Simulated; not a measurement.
# AlN with one O guest: a line through a two-coordinate scan, part 2 of 2

How does the energy of AlN with one O guest (13 atoms in the cell, cell charge −2) vary with place of O13 along a2, at place of O13 along a1 = 0.5?

DFT LDA, scalar-relativistic, plane waves, PAW.

### Step 7. Point (5/10, 4/10) of the map's two axes

input.yaml reads:

```yaml
crystal:
  lattice:
    - [-4.6329859423, -2.6748556809, 0.0]
    - [-4.6329859423, 2.6748556809, 0.0]
    - [-3.0886572949, 0.0, -4.9430255845]
  atoms:
    - { symbol: Al, position: [0.3338353479, 0.0005020146, 0.9984939562] }
    - { symbol: Al, position: [0.0005020146, 0.6671686813, 0.9984939562] }
    - { symbol: Al, position: [0.6671686813, 0.3338353479, 0.9984939562] }
    - { symbol: Al, position: [0.5005020146, 0.8338353479, 0.4984939562] }
    - { symbol: Al, position: [0.1671686813, 0.5005020146, 0.4984939562] }
    - { symbol: Al, position: [0.8338353479, 0.1671686813, 0.4984939562] }
    - { symbol: "N", position: [0.4611646521, 0.1278313187, 0.6165060438] }
    - { symbol: "N", position: [0.1278313187, 0.7944979854, 0.6165060438] }
    - { symbol: "N", position: [0.7944979854, 0.4611646521, 0.6165060438] }
    - { symbol: "N", position: [0.6278313187, 0.9611646521, 0.1165060438] }
    - { symbol: "N", position: [0.2944979854, 0.6278313187, 0.1165060438] }
    - { symbol: "N", position: [0.9611646521, 0.2944979854, 0.1165060438] }
    - { symbol: O, position: [0.3671108688, 0.3671686813, 0.8984939562] }
total_charge: -2
basis:
  ecutwfc: 420
kpoints:
  mp_grid: { grid: [6, 6, 4] }
hamiltonian:
  xc: lda
  pseudopotentials: { kind: paw, paw: { folder: soft_1 } }
scf:
  occupations: { method: gaussian, width: 0.05 }
output:
  forces: true
  stress: true
  eigenvalues: true
  write_density: true
  write_potential: true
  elf: true
  volumetric_format: npy
```

Started as:

```bash
$ dft run input.yaml --threads 4 --pin off --max-ram 8192MiB --backend cpu --events-out ev --progress --plain --runs-dir out
```

What it wrote (excerpt; [...] marks lines left out):

```text
[...]
SCF converged after 9 iterations
Free energy (F): -5868.016586 eV
[...]
E sigma→0 (E₀):  -5868.016586 eV
Fermi energy:    11.313001 eV
[...]
--- Forces (eV/Å), atoms counted from 1 ---
  atom   1  Al    -2.32516140     1.34848700     0.28635757
  atom   2  Al    -0.00454471    -2.68793136     0.28639366
  atom   3  Al     2.33207857     1.34077562     0.28647527
  atom   4  Al     0.43775317    -0.48404709     0.27264088
  atom   5  Al    -0.63881114    -0.13745779     0.27201269
  atom   6  Al     0.20091288     0.62141154     0.27301596
  atom   7  N      2.62361911    -1.31016252     1.70794460
  atom   8  N     -0.17776308     2.92702219     1.70821736
[...]
--- Stress (GPa, compression-positive) ---
        1.892234      -0.000555      -0.004944
       -0.000555       1.892468      -0.003115
       -0.004944      -0.003114       5.293854
  P = ⅓ Tr σ = 3.0262 GPa (30.262 kbar)
--- Band table (eV; the first three rows and the last of 76) ---
[...]
```

Run time: 12 s. Hardware: 4 threads of Intel Xeon Platinum 8259CL at 2.50GHz (Skylake/Cascade Lake), shared host; peak memory 0.63 GiB.

### Step 8. Point (5/10, 5/10) of the map's two axes

Edit input.yaml of step 7 so:

```diff
@@ -18,3 +18,3 @@
     - { symbol: "N", position: [0.9611646521, 0.2944979854, 0.1165060438] }
-    - { symbol: O, position: [0.3671108688, 0.3671686813, 0.8984939562] }
+    - { symbol: O, position: [0.3337775354, 0.3338353479, 0.9984939562] }
 total_charge: -2
```

Started as:

```bash
$ dft run input.yaml --threads 4 --pin off --max-ram 8192MiB --backend cpu --events-out ev --progress --plain --runs-dir out
```

What it wrote (excerpt; [...] marks lines left out):

```text
Warning: <dir> the record states the generating functional pbe (its physics header spells it `PBE`), which answers neither for hamiltonian.xc's functional nor for the lda family's — results may be inconsistent (PPs are generated against a specific XC)
[...]
Warning: RAYON_NUM_THREADS=4 ignored (pool sized by the plan → 4); use --threads N
[...]
[... 5 set-up lines as earlier in the session ...]
[...]
Crystal: 13 atoms, lattice volume = 122.514 Å³
Basis set: ecut = 420 eV, 2375 PW (Γ)
Bands: 41, of which v1, the nominal top of the filled ones, is band 28 counted from 1 (27 counted from 0)
[... 2 set-up lines as earlier in the session ...]
k-points: 76 of 144 (time reversal used)
[...]
SCF iter   1: F=—  HF=-5871.110341 eV  |F-HF|=—  |Δ(HF+E_count)|=         —  Δρ=1.07e-1  dr2=1.61e1  ethr=3.10e-3  ⟨swp⟩=6.6  Hψ=15000  notcnv=0  defer=60
[...]
SCF iter   9: F=-5865.683635 eV  HF=-5865.683635 eV  |F-HF|=7.13e-9  |Δ(HF+E_count)|=   1.30e-7  Δρ=3.98e-6  dr2=1.86e-8  ethr=1.79e-10  ⟨swp⟩=16.1  Hψ=22762  notcnv=0
[...]
SCF converged after 9 iterations
Free energy (F): -5865.683635 eV
[...]
E sigma→0 (E₀):  -5865.683635 eV
Fermi energy:    11.579008 eV
[...]
--- Forces (eV/Å), atoms counted from 1 ---
  atom   1  Al    -1.30476602     0.78858556    -0.76276154
  atom   2  Al    -0.03035532    -1.52438776    -0.76285089
  atom   3  Al     1.33957645     0.73830457    -0.76332628
  atom   4  Al     0.15029036    -0.38542391     1.16278632
  atom   5  Al    -0.40930969     0.06215384     1.16263379
  atom   6  Al     0.25918486     0.32335056     1.16335659
  atom   7  N      1.13060461    -0.38776819     0.45087696
  atom   8  N     -0.22928993     1.17276106     0.45144319
[...]
--- Stress (GPa, compression-positive) ---
       16.339846       0.006145      -0.005260
        0.006145      16.332083      -0.003222
       -0.005260      -0.003221      -5.745342
  P = ⅓ Tr σ = 8.9755 GPa (89.755 kbar)
--- Band table (eV; the first three rows and the last of 76) ---
[...]
```

Wall time 11 s (4 threads of Intel Xeon Platinum 8259CL at 2.50GHz (Skylake/Cascade Lake), shared host); peak memory 0.65 GiB.

### Step 9. Grid point (5/10, 6/10) of the map's two axes

Edit input.yaml of step 8 so:

```diff
@@ -18,3 +18,3 @@
     - { symbol: "N", position: [0.9611646521, 0.2944979854, 0.1165060438] }
-    - { symbol: O, position: [0.3337775354, 0.3338353479, 0.9984939562] }
+    - { symbol: O, position: [0.3004442021, 0.3005020146, 1.0984939562] }
 total_charge: -2
```

Started as:

```bash
$ dft run input.yaml --threads 4 --pin off --max-ram 8192MiB --backend cpu --events-out ev --progress --plain --runs-dir out
```

What it wrote (excerpt; [...] marks lines left out):

```text
Warning: <dir> the record states the generating functional pbe (its physics header spells it `PBE`), which answers neither for hamiltonian.xc's functional nor for the lda family's — results may be inconsistent (PPs are generated against a specific XC)
[...]
Warning: RAYON_NUM_THREADS=4 ignored (pool sized by the plan → 4); use --threads N
[...]
[... 5 set-up lines as earlier in the session ...]
[...]
Crystal: 13 atoms, lattice volume = 122.514 Å³
Basis set: ecut = 420 eV, 2375 PW (Γ)
Bands: 41, of which v1, the nominal top of the filled ones, is band 28 counted from 1 (27 counted from 0)
[... 2 set-up lines as earlier in the session ...]
k-points: 76 of 144 (time reversal used)
[...]
SCF iter   8: F=-5863.040441 eV  HF=-5863.040441 eV  |F-HF|=1.36e-8  |Δ(HF+E_count)|=   1.42e-7  Δρ=3.60e-6  dr2=2.22e-8  ethr=1.79e-10  ⟨swp⟩=17.0  Hψ=23130  notcnv=0
[...]
SCF converged after 8 iterations
Free energy (F): -5863.040441 eV
[...]
E sigma→0 (E₀):  -5863.040034 eV
Entropy (-TS):   -0.000814 eV (-0.063 meV/atom)
Fermi energy:    12.367589 eV
[...]
--- Forces (eV/Å), atoms counted from 1 ---
  atom   1  Al    -1.01898913     0.62080818    -1.47718389
  atom   2  Al    -0.02875394    -1.19291672    -1.47701735
  atom   3  Al     1.04961481     0.57335240    -1.47777747
  atom   4  Al     0.01813976    -0.06266898     1.66844485
  atom   5  Al    -0.06351719     0.01532139     1.66838564
  atom   6  Al     0.04561337     0.04743705     1.66888943
  atom   7  N      0.15839912     0.03805612    -0.16525568
  atom   8  N     -0.11183347     0.11793532    -0.16487102
[...]
--- Stress (GPa, compression-positive) ---
       28.982962       0.012289       0.000375
        0.012289      28.967188      -0.000359
        0.000375      -0.000358     -20.355323
  P = ⅓ Tr σ = 12.5316 GPa (125.316 kbar)
--- Band table (eV; the first three rows and the last of 76) ---
[...]
```

It took 11 s on 4 threads of Intel Xeon Platinum 8259CL at 2.50GHz (Skylake/Cascade Lake), shared host; peak memory 0.64 GiB.

### Step 10. The run at (5/10, 8/10) of the map's two axes

Edit input.yaml of step 9 so:

```diff
@@ -18,3 +18,3 @@
     - { symbol: "N", position: [0.9611646521, 0.2944979854, 0.1165060438] }
-    - { symbol: O, position: [0.3004442021, 0.3005020146, 1.0984939562] }
+    - { symbol: O, position: [0.2337775354, 0.2338353479, 1.2984939562] }
 total_charge: -2
```

Started as:

```bash
$ dft run input.yaml --threads 4 --pin off --max-ram 8192MiB --backend cpu --events-out ev --progress --plain --runs-dir out
```

What it wrote (excerpt; [...] marks lines left out):

```text
Warning: <dir> the record states the generating functional pbe (its physics header spells it `PBE`), which answers neither for hamiltonian.xc's functional nor for the lda family's — results may be inconsistent (PPs are generated against a specific XC)
[...]
Warning: RAYON_NUM_THREADS=4 ignored (pool sized by the plan → 4); use --threads N
[...]
[... 5 set-up lines as earlier in the session ...]
[...]
Crystal: 13 atoms, lattice volume = 122.514 Å³
Basis set: ecut = 420 eV, 2375 PW (Γ)
Bands: 41, of which v1, the nominal top of the filled ones, is band 28 counted from 1 (27 counted from 0)
[... 2 set-up lines as earlier in the session ...]
k-points: 76 of 144 (time reversal used)
[...]
SCF iter   1: F=—  HF=-5872.805076 eV  |F-HF|=—  |Δ(HF+E_count)|=         —  Δρ=1.11e-1  dr2=1.78e1  ethr=3.10e-3  ⟨swp⟩=6.8  Hψ=15197  notcnv=0  defer=42
[...]
SCF iter   8: F=-5867.059739 eV  HF=-5867.059739 eV  |F-HF|=8.41e-10  |Δ(HF+E_count)|=   1.72e-8  Δρ=1.40e-6  dr2=2.21e-9  ethr=1.79e-10  ⟨swp⟩=16.4  Hψ=21786  notcnv=0
[...]
SCF converged after 8 iterations
Free energy (F): -5867.059739 eV
[...]
E sigma→0 (E₀):  -5867.059739 eV
Fermi energy:    11.380362 eV
[...]
--- Forces (eV/Å), atoms counted from 1 ---
  atom   1  Al    -1.06632499     0.46005355    -0.78701085
  atom   2  Al     0.13549026    -1.15356287    -0.78688776
  atom   3  Al     0.93053988     0.69337699    -0.78579493
  atom   4  Al     0.01814283     2.68686639     1.37156958
  atom   5  Al     2.31820314    -1.35869785     1.37135502
  atom   6  Al    -2.33631513    -1.32814235     1.37220341
  atom   7  N     -2.27186986    -1.04002121    -1.70733719
  atom   8  N      2.03753817    -1.44845223    -1.70874159
[...]
--- Stress (GPa, compression-positive) ---
        3.288581       0.008595       0.002668
        0.008595       3.278486       0.001573
        0.002668       0.001573       1.086776
  P = ⅓ Tr σ = 2.5513 GPa (25.513 kbar)
--- Band table (eV; the first three rows and the last of 76) ---
[...]
```

Run time: 11 s. Hardware: 4 threads of Intel Xeon Platinum 8259CL at 2.50GHz (Skylake/Cascade Lake), shared host; peak memory 0.65 GiB.

### Step 11. Point (5/10, 9/10) of the map's two axes

Edit input.yaml of step 10 so:

```diff
@@ -18,3 +18,3 @@
     - { symbol: "N", position: [0.9611646521, 0.2944979854, 0.1165060438] }
-    - { symbol: O, position: [0.2337775354, 0.2338353479, 1.2984939562] }
+    - { symbol: O, position: [0.2004442021, 0.2005020146, 1.3984939562] }
 total_charge: -2
```

Started as:

```bash
$ dft run input.yaml --threads 4 --pin off --max-ram 8192MiB --backend cpu --events-out ev --progress --plain --runs-dir out
```

What it wrote (excerpt; [...] marks lines left out):

```text
[...]
SCF converged after 9 iterations
Free energy (F): -5868.016586 eV
[...]
E sigma→0 (E₀):  -5868.016586 eV
Fermi energy:    11.313004 eV
[...]
--- Forces (eV/Å), atoms counted from 1 ---
  atom   1  Al    -0.63840660     0.13748768     0.27209664
  atom   2  Al     0.20076863    -0.62183845     0.27245226
  atom   3  Al     0.43748778     0.48432381     0.27312146
  atom   4  Al    -0.00455838     2.68929927     0.28647548
  atom   5  Al     2.33167856    -1.34011805     0.28641506
  atom   6  Al    -2.32475289    -1.34780875     0.28633509
  atom   7  N     -4.49580876    -2.41640877    -2.84995922
  atom   8  N      4.34380195    -2.68762838    -2.85321333
[...]
--- Stress (GPa, compression-positive) ---
        1.892770       0.000510      -0.004945
        0.000510       1.891931      -0.002602
       -0.004945      -0.002603       5.293854
  P = ⅓ Tr σ = 3.0262 GPa (30.262 kbar)
--- Band table (eV; the first three rows and the last of 76) ---
[...]
```

It took 12 s on 4 threads of Intel Xeon Platinum 8259CL at 2.50GHz (Skylake/Cascade Lake), shared host; peak memory 0.65 GiB.

### Step 12. The line in numbers

The summary covers parts 1 to 2.

```
place of O13 along a2  step  energy (eV)  slope (eV per unit fraction)  band gap on the k-mesh (eV)  largest force on an atom (eV/Å)
                  0.0     3          2.3                            32                         0.92                             9.32
                  0.1     4          5.0                            13                         0.00                            11.47
                  0.2     5          4.1                           −28                         0.08                            10.11
                  0.3     6          1.0                           −26                         1.50                             6.62
                  0.4     7          0.0                             9                         1.55                             5.85
                  0.5     8          2.3                            32                         0.92                             9.32
                  0.6     9          5.0                            13                         0.00                            11.47
                  0.7     –          4.1                           −28                         0.08                            10.11
                  0.8    10          1.0                           −26                         1.50                             6.62
                  0.9    11          0.0                             9                         1.55                             5.85
```

Energies count from the lowest point of the line. Rows without a step come from runs not printed here or follow by symmetry. Slopes come from the forces (and the stress, where the cell changes), not from differences of energies.

What this shows: The lowest point of the line is at 0.4. The line crosses 2 dips, all of one depth. The highest point computed, at 0.1, lies 5.0 eV above the lowest. The gap on the mesh reads zero on part of the line; semilocal functionals close small gaps early. This is one cut through a surface in two coordinates; it holds the lowest point sampled, which need not be a minimum. The host is rigid and the atom is kept to this plane, so wells and barriers of the map are not those of diffusion. The cell is charged and small, and no correction for images or background is made. The gap on the mesh closes on part of the grid. The final runs have no spin polarisation, so no magnetic state was tried and one may lie lower.

In a charged cell the pressure and stress hold a term of the neutralising background, so they aren't those of the solid.
